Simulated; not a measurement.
Crystal: Tl2S.

```
Tl S
1.0
     4.05000    0.00000    0.00000
    -2.02500    3.50740    0.00000
     0.00000    0.00000    6.06333
Tl S
2 1
Cartesian
  2.0250 1.1691 1.6626
  0.0000 2.3383 4.4008
  0.0000 0.0000 0.0000
```

The cell comes from a database or a generator and needn't be the stable form of this composition.

| Property | Result |
| --- | --- |
| Program | unnamed code |
| Task | relaxation of cell and atoms |
| Functional | revPBE |
| Potentials or basis | built-in PAW |
| Cutoff | 420 eV (not typed: the program's choice for these potentials) |
| k mesh | 8 × 8 × 5 |
| Occupations | fermi-dirac, width 0.05 eV |
| Spin | no spin polarisation |

At the start: volume 28.71 Å³/atom.

Task: How do energy, volume and symmetry change on relaxing?

Result: It ends after 22 steps and the volume is 46.65 Å³/atom (+62.5 %); space group P-3m1 (No. 164, to 0.05 Å).

Step by step:
```tsv
step	energy change (eV)	largest force (eV/Å)	volume (Å³)
1	0.0000	0.1912	86.13
2	-0.2178	0.0458	98.23
3	-0.2537	0.1608	106.25
4	-0.2631	0.0471	110.13
5	-0.2659	0.0119	110.34
6	-0.2699	0.0139	112.20
7	-0.2712	0.0001	112.85
8	-0.2713	0.0005	112.98
9	-0.2777	0.0012	112.98
10	-0.2802	0.0030	115.64
11	-0.2834	0.0110	119.43
12	-0.2830	0.0965	123.81
13	-0.2853	0.0007	126.65
14	-0.2855	0.0001	126.02
15	-0.2877	0.0007	126.02
16	-0.2883	0.0001	127.47
17	-0.2893	0.0058	130.88
18	-0.2904	0.0131	135.59
19	-0.2906	0.0129	140.39
20	-0.2907	0.0001	140.33
21	-0.2907	0.0002	139.94
22	-0.2924	0.0008	139.94
```

Final structure:
```
Tl S
1.0
     4.32517    0.00000    0.00000
    -2.16258    3.74570    0.00000
     0.00000    0.00000    8.63790
Tl S
2 1
Direct
  0.66667 0.33333 0.19346
  0.33333 0.66667 0.80654
  0.00000 0.00000 0.00000
```

Caveat: the volume moved by over 15 %; the plane-wave basis is chosen anew once the cell has moved, so the energies of steps on either side of that aren't comparable; this functional lacks dispersion, which binds the layers, so the pressure and a relaxed spacing across them are unreliable, and here the layers came unbound; the PAW data sets come from PBE, with cores solved anew for the run's functional, which leaves a small shift of forces and pressure.

Timing: the revPBE cell relaxation behind this (3 atoms in its input) needed 56 s on 2 threads of Arm Neoverse V2, with a peak memory of 0.44 GiB. The command was `dft run input.yaml --threads 2 --pin off --max-ram 5632MiB --backend cpu --events-out ev --progress --plain --runs-dir out`. The host was shared with other jobs. The program was a development build.
